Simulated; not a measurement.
# H₃NOSn: one molecule under many settings, part 2 of 2

Gaussian basis; the settings change from run to run. The steps go on from the part before.

**6. wB97X/STO-3G**

Options: unrestricted orbitals.

Input file in.yaml:

```yaml
crystal:
  periodic: [false, false, false]
  atoms:
    - {symbol: N, position_ang: [-0.651972, 0.039347, -0.837723]}
    - {symbol: Sn, position_ang: [0.664292, -1.311697, -0.110003]}
    - {symbol: O, position_ang: [1.247229, -0.240758, 1.454626]}
    - {symbol: H, position_ang: [-1.195893, -0.116652, -1.672630]}
    - {symbol: H, position_ang: [-0.862268, 0.942484, -0.438785]}
    - {symbol: H, position_ang: [0.840712, 0.623175, 1.558416]}
basis:
  gaussian: {orbitals: STO-3G}
magnetization: {spin_polarized: true, initial_magnetization: 0}
hamiltonian: {xc: {name: wB97X}}
output: {forces: true}
```

Started as:

```bash
dft run in.yaml --threads 4 --pin off --events-out ev --progress --plain --max-ram 10444MiB
```

Output:

```text
Functional definition: wB97X
  name "wB97X"
  cite "Chai & Head-Gordon, J. Chem. Phys. 128, 084106 (2008) doi:10.1063/1.2834918"
  cite "Becke, J. Chem. Phys. 107, 8554 (1997) doi:10.1063/1.475007"
  parameter omega = 0.3/bohr
  parameter cx = 0.157706
  parameter cx1 = 0.726479
  parameter cx2 = 1.04760
  parameter cx3 = -5.70635
  parameter cx4 = 13.2794
  parameter css1 = -4.33879
  parameter css2 = 18.2308
  parameter css3 = -31.7430
  parameter css4 = 17.2901
  parameter cos1 = 2.37031
  parameter cos2 = -11.3995
  parameter cos3 = 6.58405
  parameter cos4 = -3.78132
  # The coefficients of nought are those of the uniform gas.
  exchange = spin_sum(e_x_unif_sr(omega)*poly(b97_u_x, 1 - cx, cx1, cx2, cx3, cx4)) + cx*exact_x_sr(omega)
      + exact_x_lr(omega)
  correlation = spin_sum(e_c_pw_same_spin*poly(b97_u_same, 1, css1, css2, css3, css4))
      + integral(e_c_pw_opposite_spin*poly(b97_u_opposite, 1, cos1, cos2, cos3, cos4))
544 factors; integrals over basis functions are off by at most 2.9e-5 eV
126 factors; integrals over basis functions are off by at most 1.0e-6 eV
mean field evaluation 1: about -165862.9809 eV, gradient 1.8e1 eV
mean field evaluation 2: about -165863.8022 eV, gradient 1.7e1 eV
mean field evaluation 4: about -165865.4838 eV, gradient 7.8e-1 eV
mean field evaluation 8: about -165865.4486 eV, gradient 6.6e-3 eV
mean field -165865.44862639 eV, -6095.4428093806 hartree, gradient 3.7e-5 eV, S^2 0.000000; 0 other end points of the search recorded, 0 dependent functions left out
the calculation of the forces begins
reference -165865.44860941 eV, -6095.4428087568 hartree; 34, 34 occupied and 6, 6 virtual orbitals, 544 factors
Total energy: -165865.44860941 eV, -6095.4428087568 hartree
Atom 0 at    -0.651972     0.039347    -0.837723 Å, force     2.915975    -2.759791     1.782967 eV/Å
Atom 1 at     0.664292    -1.311697    -0.110003 Å, force    -1.152750     2.594397     0.411794 eV/Å
Atom 2 at     1.247229    -0.240758     1.454626 Å, force     1.147363    -3.961207    -1.424107 eV/Å
Atom 3 at    -1.195893    -0.116652    -1.672630 Å, force    -0.772570    -0.046476    -1.052440 eV/Å
Atom 4 at    -0.862268     0.942484    -0.438785 Å, force    -0.417187     1.274843     0.401590 eV/Å
Atom 5 at     0.840712     0.623175     1.558416 Å, force    -1.720830     2.898235    -0.119803 eV/Å
Dipole moment:    -0.275992     0.301649    -0.139500 e Å
```

Run time: 1.5 s. Hardware: 4 threads of Arm Neoverse V2, shared host.

Largest force 4.393 eV/Å, dipole 2.07 D, ⟨S²⟩ 0.000.

**7. PBE0-DH/def2-TZVPP**

Set apart from the defaults: unrestricted orbitals, relativity set to none.

Changes to in.yaml since step 6:

```diff
@@ -10,5 +10,5 @@
 basis:
-  gaussian: {orbitals: STO-3G}
+  gaussian: {orbitals: def2-TZVPP}
 magnetization: {spin_polarized: true, initial_magnetization: 0}
-hamiltonian: {xc: {name: wB97X}}
+hamiltonian: {xc: {name: PBE0-DH}, pseudopotentials: {relativity: none}}
 output: {forces: true}
```

The command is unchanged.

Output:

```text
Functional definition: PBE0-DH
  name "PBE0-DH"
  cite "Brémond & Adamo, J. Chem. Phys. 135, 024106 (2011) doi:10.1063/1.3604569"
  cite "Perdew, Burke & Ernzerhof, Phys. Rev. Lett. 77, 3865 (1996) doi:10.1103/PhysRevLett.77.3865"
  parameter a = 1/2
  parameter c = 1/8
  exchange = (1 - a)*pbe_x + a*exact_x
  correlation = (1 - c)*pbe_c + c*(mp2_os + mp2_ss)
1107 factors; integrals over basis functions are off by at most 8.7e-4 eV
mean field evaluation 1: about -9401.5610 eV, gradient 5.1e1 eV
mean field evaluation 2: about -9401.6250 eV, gradient 5.1e1 eV
mean field evaluation 4: about -9411.2211 eV, gradient 4.8e0 eV
mean field evaluation 8: about -9411.3439 eV, gradient 5.6e-1 eV
mean field evaluation 16: about -9411.3453 eV, gradient 1.8e-4 eV
mean field -9411.34533166 eV, -345.8605616994 hartree, gradient 4.4e-6 eV, S^2 0.000000; 1 other end points of the search recorded, 0 dependent functions left out
6 core orbitals not correlated: weight in the atoms' cores, before any rotation towards them, 1.000 or more for the frozen orbitals, at most 0.000 for the correlated occupied ones
reference -9411.34535068 eV, -345.8605623983 hartree; 14, 14 occupied and 134, 134 virtual orbitals, 1107 factors
second order -25.65836611 eV of doubles, -0.00000000 eV of singles
the calculation of the forces begins
Total energy: -9414.55264644 eV, -345.9784283437 hartree
Atom 0 at    -0.651972     0.039347    -0.837723 Å, force     0.012349    -0.010214     0.008535 eV/Å
Atom 1 at     0.664292    -1.311697    -0.110003 Å, force    -0.087460     0.301769     0.108797 eV/Å
Atom 2 at     1.247229    -0.240758     1.454626 Å, force    -0.206383     0.159671    -0.154280 eV/Å
Atom 3 at    -1.195893    -0.116652    -1.672630 Å, force     0.106327     0.032951     0.166431 eV/Å
Atom 4 at    -0.862268     0.942484    -0.438785 Å, force     0.043989    -0.185492    -0.082182 eV/Å
Atom 5 at     0.840712     0.623175     1.558416 Å, force     0.131179    -0.298685    -0.047301 eV/Å
Dipole moment:    -0.307382     0.103595    -0.328404 e Å
```

Wall time 7.5 s (4 threads of Arm Neoverse V2, shared host); peak memory 0.83 GiB.

Largest force 0.332 eV/Å, dipole 2.22 D, ⟨S²⟩ 0.000.

**8. PBE/def2-TZVPD**

Options: D3(BJ) dispersion.

Changes to in.yaml since step 7:

```diff
@@ -10,5 +10,3 @@
 basis:
-  gaussian: {orbitals: def2-TZVPP}
-magnetization: {spin_polarized: true, initial_magnetization: 0}
-hamiltonian: {xc: {name: PBE0-DH}, pseudopotentials: {relativity: none}}
-output: {forces: true}
+  gaussian: {orbitals: def2-TZVPD}
+hamiltonian: {xc: {name: PBE}, dispersion: d3bj}
```

The command is unchanged.

Output:

```text
Functional definition: PBE
  name "PBE"
  cite "Perdew, Burke & Ernzerhof, Phys. Rev. Lett. 77, 3865 (1996) doi:10.1103/PhysRevLett.77.3865"
  parent pbe
  parameter kappa = 0.804
  parameter beta = 0.06672455060314922
  exchange = pbe_x(kappa = kappa, mu = beta*pi^2/3)
  correlation = pbe_c(beta = beta)
920 factors; their error is unknown
mean field evaluation 1: about -9397.0413 eV, gradient 1.0e2 eV
mean field evaluation 2: about -9198.3140 eV, gradient 2.4e2 eV
mean field evaluation 4: about -9412.3896 eV, gradient 4.5e1 eV
mean field evaluation 8: about -9416.3832 eV, gradient 3.4e-1 eV
mean field evaluation 16: about -9416.3745 eV, gradient 5.6e-4 eV
mean field -9416.37448694 eV, -346.0453797471 hartree, gradient 5.6e-5 eV, S^2 0.000000; 0 other end points of the search recorded, 0 dependent functions left out
reference -9416.37453499 eV, -346.0453815130 hartree; 20, 20 occupied and 140, 140 virtual orbitals, 920 factors
Total energy: -9416.47520780 eV, -346.0490811705 hartree
```

It took 0.9 s on 4 threads of Arm Neoverse V2, shared host.

**9. wB97/ANO-RCC-VTZP**

This run has atoms shaken by 0.08 Å.

Input file in.yaml:

```yaml
crystal:
  periodic: [false, false, false]
  atoms:
    - {symbol: N, position_ang: [-0.515967, 0.019683, -0.847012]}
    - {symbol: Sn, position_ang: [0.657581, -1.353354, -0.114108]}
    - {symbol: O, position_ang: [1.279342, -0.233133, 1.558931]}
    - {symbol: H, position_ang: [-1.092210, -0.172242, -1.546917]}
    - {symbol: H, position_ang: [-0.946066, 0.867136, -0.515188]}
    - {symbol: H, position_ang: [0.867056, 0.568433, 1.547072]}
basis:
  gaussian: {orbitals: ANO-RCC-VTZP}
hamiltonian: {xc: {name: wB97}}
output: {forces: true}
```

Launched as before.

Output:

```text
Functional definition: wB97
  name "wB97"
  cite "Chai & Head-Gordon, J. Chem. Phys. 128, 084106 (2008) doi:10.1063/1.2834918"
  cite "Becke, J. Chem. Phys. 107, 8554 (1997) doi:10.1063/1.475007"
  parameter omega = 0.4/bohr
  parameter cx1 = 1.13116
  parameter cx2 = -2.74915
  parameter cx3 = 12.0900
  parameter cx4 = -5.71642
  parameter css1 = -2.55352
  parameter css2 = 11.8926
  parameter css3 = -26.9452
  parameter css4 = 17.0927
  parameter cos1 = 3.99051
  parameter cos2 = -17.0066
  parameter cos3 = 1.07292
  parameter cos4 = 8.88211
  # The coefficients of nought are those of the uniform gas.
  exchange = spin_sum(e_x_unif_sr(omega)*poly(b97_u_x, 1, cx1, cx2, cx3, cx4)) + exact_x_lr(omega)
  correlation = spin_sum(e_c_pw_same_spin*poly(b97_u_same, 1, css1, css2, css3, css4))
      + integral(e_c_pw_opposite_spin*poly(b97_u_opposite, 1, cos1, cos2, cos3, cos4))
1264 factors; their error is unknown
356 factors; integrals over basis functions are off by at most 1.6e-4 eV
mean field evaluation 1: about -171666.6414 eV, gradient 7.7e1 eV
mean field evaluation 2: about -171658.9190 eV, gradient 1.0e2 eV
mean field evaluation 4: about -171677.3684 eV, gradient 5.6e0 eV
mean field evaluation 8: about -171677.3978 eV, gradient 2.6e-1 eV
mean field evaluation 16: about -171677.3979 eV, gradient 6.3e-5 eV
mean field -171677.39792791 eV, -6309.0280067309 hartree, gradient 6.3e-5 eV, S^2 0.000000; 0 other end points of the search recorded, 0 dependent functions left out
the calculation of the forces begins
reference -171677.39790911 eV, -6309.0280060401 hartree; 34, 34 occupied and 136, 136 virtual orbitals, 1264 factors
Total energy: -171677.39790911 eV, -6309.0280060401 hartree
Relativity: scalar
Atom 0 at    -0.515967     0.019683    -0.847012 Å, force     1.235454     2.206802     2.765532 eV/Å
Atom 1 at     0.657581    -1.353354    -0.114108 Å, force     1.387864    -0.026739     1.886537 eV/Å
Atom 2 at     1.279342    -0.233133     1.558931 Å, force     1.162155    -4.292063    -1.386161 eV/Å
Atom 3 at    -1.092210    -0.172242    -1.546917 Å, force    -2.731828    -1.718366    -4.195188 eV/Å
Atom 4 at    -0.946066     0.867136    -0.515188 Å, force     0.624749     0.340512     0.834834 eV/Å
Atom 5 at     0.867056     0.568433     1.547072 Å, force    -1.678393     3.489854     0.094446 eV/Å
Dipole moment:    -0.479700    -0.003163    -0.501586 e Å
```

It took 7.5 s on 4 threads of Arm Neoverse V2, shared host; peak memory 0.47 GiB.

Largest force 5.293 eV/Å, dipole 3.33 D.

**10. CAM-B3LYP/STO-3G**

Set apart from the defaults: multiplicity 3.

Input file in.yaml:

```yaml
crystal:
  periodic: [false, false, false]
  atoms:
    - {symbol: N, position_ang: [-0.651972, 0.039347, -0.837723]}
    - {symbol: Sn, position_ang: [0.664292, -1.311697, -0.110003]}
    - {symbol: O, position_ang: [1.247229, -0.240758, 1.454626]}
    - {symbol: H, position_ang: [-1.195893, -0.116652, -1.672630]}
    - {symbol: H, position_ang: [-0.862268, 0.942484, -0.438785]}
    - {symbol: H, position_ang: [0.840712, 0.623175, 1.558416]}
basis:
  gaussian: {orbitals: STO-3G}
magnetization: {spin_polarized: true, initial_magnetization: 2}
hamiltonian: {xc: {name: CAM-B3LYP}}
```

Launched as before.

Output:

```text
Functional definition: CAM-B3LYP
  name "CAM-B3LYP"
  cite "Yanai, Tew & Handy, Chem. Phys. Lett. 393, 51 (2004) doi:10.1016/j.cplett.2004.06.011"
  cite "Iikura, Tsuneda, Yanai & Hirao, J. Chem. Phys. 115, 3540 (2001) doi:10.1063/1.1383587"
  cite "Becke, Phys. Rev. A 38, 3098 (1988) doi:10.1103/PhysRevA.38.3098"
  cite "Lee, Yang & Parr, Phys. Rev. B 37, 785 (1988) doi:10.1103/PhysRevB.37.785"
  cite "Vosko, Wilk & Nusair, Can. J. Phys. 58, 1200 (1980) doi:10.1139/p80-159"
  parameter alpha = 0.19
  parameter beta = 0.46
  parameter omega = 0.33/bohr
  parameter ac = 0.81
  # Exact exchange under (alpha + beta erf(omega r))/r, Becke's under what is left of 1/r.
  exchange = (1 - alpha - beta)*b88_x + beta*b88_x_sr(omega) + alpha*exact_x + beta*exact_x_lr(omega)
  correlation = (1 - ac)*vwn5_c + ac*lyp_c
544 factors; integrals over basis functions are off by at most 3.0e-5 eV
126 factors; integrals over basis functions are off by at most 1.4e-6 eV
mean field evaluation 1: about -165859.5594 eV, gradient 1.7e1 eV
mean field evaluation 2: about -165859.9978 eV, gradient 1.6e1 eV
mean field evaluation 4: about -165861.7514 eV, gradient 8.7e-1 eV
mean field evaluation 8: about -165861.7345 eV, gradient 6.3e-2 eV
mean field evaluation 16: about -165861.7348 eV, gradient 2.5e-2 eV
mean field evaluation 32: about -165861.7370 eV, gradient 7.7e-6 eV
mean field -165861.73699236 eV, -6095.3064093458 hartree, gradient 2.7e-6 eV, S^2 2.001930; 6 other end points of the search recorded, 0 dependent functions left out
reference -165861.73707387 eV, -6095.3064123413 hartree; 35, 33 occupied and 5, 7 virtual orbitals, 544 factors
Total energy: -165861.73707387 eV, -6095.3064123413 hartree
```

It took 2 s on 4 threads of Arm Neoverse V2, shared host.

⟨S²⟩ 2.002.

**11. All runs side by side**

```
               level  charge  multiplicity  geometry  functions  energy (eV)    time
B2GP-PLYP/def2-TZVPD       0             1   relaxed        160    -9410.038   5.5 s
   revPBE/def2-TZVPD       1             2    shaken        160    -9388.990   3.7 s
     wB97/def2-TZVPD       0             1    shaken        160    -9420.120     3 s
     RPBE/def2-TZVPP       0             1    shaken        154    -9421.845  0.95 s
        wB97X/STO-3G       0             1   relaxed         40  -165865.449   1.5 s
  PBE0-DH/def2-TZVPP       0             1   relaxed        154    -9414.553   7.5 s
      PBE/def2-TZVPD       0             1   relaxed        160    -9416.475   0.9 s
   wB97/ANO-RCC-VTZP       0             1    shaken        170  -171677.398   7.5 s
    CAM-B3LYP/STO-3G       0             3   relaxed         40  -165861.737     2 s
```

**12. Results**

The summary covers parts 1 to 2.

| quantity | value |
| --- | --- |
| runs | 9 |
| quickest | PBE/def2-TZVPD, 0.9 s |
| slowest | PBE0-DH/def2-TZVPP, 7.5 s |
| spread of total energies, same state and geometry | 156455.4 eV |
| dipole, same state and geometry | 2.07 to 2.22 D |

Run time spans a factor of 8, from PBE/def2-TZVPD to PBE0-DH/def2-TZVPP. The jobs differ in tasks and options as well as level. The totals spread over 156455 eV; they can't be compared across methods or bases. At the PBE0-D4/def2-TZVP geometry and in the same state, runs without warnings or point charges leave forces up to 4.39 eV/Å (wB97X/STO-3G), against 6.2 eV/Å where the atoms were moved. At that geometry and state the dipole changes by 7 % between the lowest and highest value.
